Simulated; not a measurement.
# BGeF+ (quartet): trial inputs and their diagnosis

3 inputs are run for BGeF+ (quartet) as typed; the log has to tell whether the result can be used and what must change.

Method: the settings change from run to run; program: unnamed code, Gaussian basis.

25 further runs of the same task are left out: 2 for a known fault of the program, 11 that didn't finish, 12 set aside as unsound or not needed. Runs told in other sessions of the task aren't counted.

### Step 1. What is computed

The geometry is a PBE0/def2-TZVP stationary point (not a proven minimum) of the parent state, kept for this charge and spin. No spin-orbit coupling is included. The filled d shell of Ge may be among the frozen orbitals whatever the setting's name suggests.

3 atoms, charge 1, spin multiplicity 4.

Atoms are counted from 1 here; the program's logs count them from 0.

Bond lengths: F1–B2 1.280 Å, B2–Ge3 1.971 Å. Angles: F1–B2–Ge3 180.0°.

### Step 2. Attempt 1

The input, in.yaml:

```yaml
crystal:
  periodic: [false, false, false]
  atoms:
    - {symbol: F, position_ang: [0.000000, 0.000000, -1.510700]}
    - {symbol: B, position_ang: [0.000000, 0.000000, -0.230200]}
    - {symbol: Ge, position_ang: [0.000000, 0.000000, 1.740900]}
basis:
  gaussian: {orbitals: cc-pVDZ, point_charges: [{charge: -0.50, position_ang: [3.926, 0.982, 0.602]}]}
total_charge: 1
magnetization: {spin_polarized: false, initial_magnetization: 3}
correlation: {method: sc_nevpt2, electrons: outside_noble_gas, active_space: {window: {electrons: 3, orbitals: 4}}}
scf: {lower_state_search: off}
output: {forces: true}
```

Command:

```sh
> dft run in.yaml --threads 1 --pin off --events-out ev --progress --plain --max-ram 2393MiB
```

The log of the run:

```text
Functional definition: HF
  name "HF"
  cite "Fock, Z. Phys. 61, 126 (1930) doi:10.1007/BF01340294"
  parent pbe
  exchange = exact_x
  correlation = 0
these checks for a lower state are left out or cut short: stability, starts, cluster_reference, orbital_swaps, neighbouring_geometries, increment
589 factors; integrals over basis functions are off by at most 9.6e-4 eV
mean field evaluation 1: about -59835.0201 eV, gradient 5.3e1 eV
mean field evaluation 2: about -59835.0710 eV, gradient 5.3e1 eV
mean field evaluation 4: about -59842.7154 eV, gradient 3.9e0 eV
mean field evaluation 8: about -59842.9227 eV, gradient 1.2e0 eV
mean field evaluation 16: about -59842.9881 eV, gradient 1.4e-6 eV
mean field -59842.98809544 eV, -2199.1892494732 hartree, gradient 1.5e-6 eV, S^2 3.750000; 0 other end points of the search recorded, 0 dependent functions left out
reference -59842.98809544 eV, -2199.1892494732 hartree; 24, 21 occupied and 31, 34 virtual orbitals, 589 factors
state -59842.98809544 eV, -2199.1892494732 hartree
state -59842.98809544 eV, -2199.1892494732 hartree; corrected -59850.78477905 eV, -2199.4757723113 hartree
WARN: 1 active orbitals are nearly empty or full. The corrections depend on them more than the energy does, and are more stable in an active space without them
the calculation of the forces begins
Error: an active orbital is full or empty, and SC-NEVPT2 has no forces then: leave it out of the active space
```

It took 1.6 s on 1 thread of Arm Neoverse V1, shared host.

Diagnosis: The run stopped with an error. It says: «an active orbital is full or empty, and SC-NEVPT2 has no forces then: leave it out of the active space». Cure: drop the forces, or choose an active space whose orbitals are all partly filled.

### Step 3. Attempt 2

The input, in.yaml:

```yaml
crystal:
  periodic: [false, false, false]
  atoms:
    - {symbol: F, position_ang: [0.000000, 0.000000, -1.510700]}
    - {symbol: B, position_ang: [0.000000, 0.000000, -0.230200]}
    - {symbol: Ge, position_ang: [0.000000, 0.000000, 1.740900]}
basis:
  gaussian: {orbitals: STO-3G}
total_charge: 1
magnetization: {spin_polarized: false, initial_magnetization: 3}
hamiltonian: {xc: pbe}
correlation: {active_space: {window: {electrons: 5, orbitals: 5}}}
scf: {lower_state_search: off}
```

Launched as before.

The log of the run:

```text
Error: invalid value for `correlation.active_space`: it starts from restricted Hartree–Fock orbitals; set hamiltonian.xc: hf without magnetization.spin_polarized
```

Wall time 0.03 s (1 thread of Arm Neoverse V1, shared host).

**Diagnosis.** The run was refused. An active space is asked on a functional's orbitals. To mend it, start from Hartree-Fock.

### Step 4. Attempt 3

The input, in.yaml:

```yaml
crystal:
  periodic: [false, false, false]
  atoms:
    - {symbol: F, position_ang: [0.000000, 0.000000, -1.510700]}
    - {symbol: B, position_ang: [0.000000, 0.000000, -0.230200]}
    - {symbol: Ge, position_ang: [0.000000, 0.000000, 1.740900]}
basis:
  gaussian: {orbitals: STO-3G}
total_charge: 1
magnetization: {spin_polarized: false, initial_magnetization: 3}
correlation: {method: sc_nevpt2, electrons: outside_noble_gas, active_space: {window: {electrons: 5, orbitals: 5}, states: [{multiplicity: 4, irrep: T2g, weights: [1]}]}}
```

Launched as before.

The log of the run:

```text
Functional definition: HF
  name "HF"
  cite "Fock, Z. Phys. 61, 126 (1930) doi:10.1007/BF01340294"
  parent pbe
  exchange = exact_x
  correlation = 0
383 factors; integrals over basis functions are off by at most 5.4e-8 eV
mean field evaluation 1: about -59149.8555 eV, gradient 2.7e1 eV
mean field evaluation 2: about -59149.9007 eV, gradient 2.7e1 eV
mean field evaluation 4: about -59154.8330 eV, gradient 3.2e0 eV
mean field evaluation 8: about -59155.0900 eV, gradient 2.7e-1 eV
mean field evaluation 16: about -59143.2487 eV, gradient 1.3e1 eV
mean field evaluation 32: about -59155.0639 eV, gradient 2.6e-1 eV
mean field -59155.09066917 eV, -2173.9094853314 hartree, gradient 9.1e-7 eV, S^2 3.750000; 2 other end points of the search recorded, 0 dependent functions left out
reference -59155.09066917 eV, -2173.9094853314 hartree; 24, 21 occupied and 4, 7 virtual orbitals, 383 factors
Error: the irrep T2g is not accepted for these orbitals, which take A1, B1, B2, A2, or 1 to 4
```

It took 0.3 s on 1 thread of Arm Neoverse V1, shared host.

**Diagnosis.** The run stopped with an error. The symmetry label isn't among those of the (sub)group in which the program labels its orbitals. Cure: name an irrep that the log lists.

### Step 5. Summary

| attempt | level | ended | cause | time |
| --- | --- | --- | --- | --- |
| 1 | NEVPT2(3,4)/cc-pVDZ | stopped by an error | an active orbital is full or empty, and SC-NEVPT2 has no forces then: leave it out of the active space | 1.6 s |
| 2 | CASSCF(5,5)/STO-3G | refused | an active space is asked on a functional's orbitals | 0.03 s |
| 3 | NEVPT2(5,5)/STO-3G | stopped by an error | the symmetry label isn't among those of the (sub)group in which the program labels its orbitals | 0.3 s |

2 stopped by an error, 1 refused.
